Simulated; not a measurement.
# The series with 83 electrons, Bi to Md¹⁸⁺

One table from this session's results is given with a row withheld; the runs are named, their logs left out.

The numbers are computed with a radial shooting solver on a logarithmic mesh, Libxc functionals (scalar-relativistic Kohn-Sham, PBEsol, spin-polarised, spherical densities, point nucleus; open shells are filled with parallel spins first), except any that are marked as measured or tabulated.

## The system

| Quantity | Value |
| --- | --- |
| electrons | 83 |
| ions | Bi, Rn³⁺, Ac⁶⁺, U⁹⁺, Am¹²⁺, Cf¹⁵⁺, Md¹⁸⁺ |
| configuration | NIST ground configuration of each |

The first run:

The run's settings:

```text
Z 83
configuration [Hg] 6p3
relativity scalar-relativistic
functional pbe_sol,pbe_sol
spin polarised
nucleus point
c 137.035999084
```

Steps of the session up to this table: Bi, [Hg] 6p3; Rn³⁺, [Hg] 6p3; Ac⁶⁺, [Hg] 6p3; U⁹⁺, [Hg] 6p3; Am¹²⁺, [Hg] 5f1 6p2; Cf¹⁵⁺, [Hg] 5f3; Md¹⁸⁺, [Hg] 5f3.

One table of the session follows, with a row left open; its other results are not shown here.

| ion | E (hartree) | ε(5p down) (eV) | ε(5d up) (eV) | ε(5d down) (eV) | ε(6s up) (eV) |
| --- | --- | --- | --- | --- | --- |
| Bi | -21525.1206 | -95.517 | -26.954 | -26.648 | -15.016 |
| Rn³⁺ | -23548.3381 | -158.83 | -77.490 | -76.983 | -51.966 |
| Ac⁶⁺ | -25689.8121 | -238.25 | -143.25 | -142.59 | -100.98 |
| U⁹⁺ | -27953.9402 | -331.25 | -221.75 | -220.97 | -160.33 |
| Am¹²⁺ | -30346.0591 | -431.51 | -307.67 | -306.21 | -226.77 |
| Cf¹⁵⁺ | ? | ? | ? | ? | ? |
| Md¹⁸⁺ | -35543.9339 | -663.60 | -508.77 | -505.72 | -385.61 |

Estimate the missing values for Cf¹⁵⁺.

The run gave: E (hartree): -32873.9600; ε(5p down) (eV): -536.07; ε(5d up) (eV): -398.23; ε(5d down) (eV): -395.47; ε(6s up) (eV): -298.39. In the column «E (hartree)» it lies between Md¹⁸⁺ (-35543.9339) and Am¹²⁺ (-30346.0591).

Cost: 7 timed runs behind this took 0.34 to 0.43 s of wall time each (median 0.37 s), on one thread (processor not recorded).
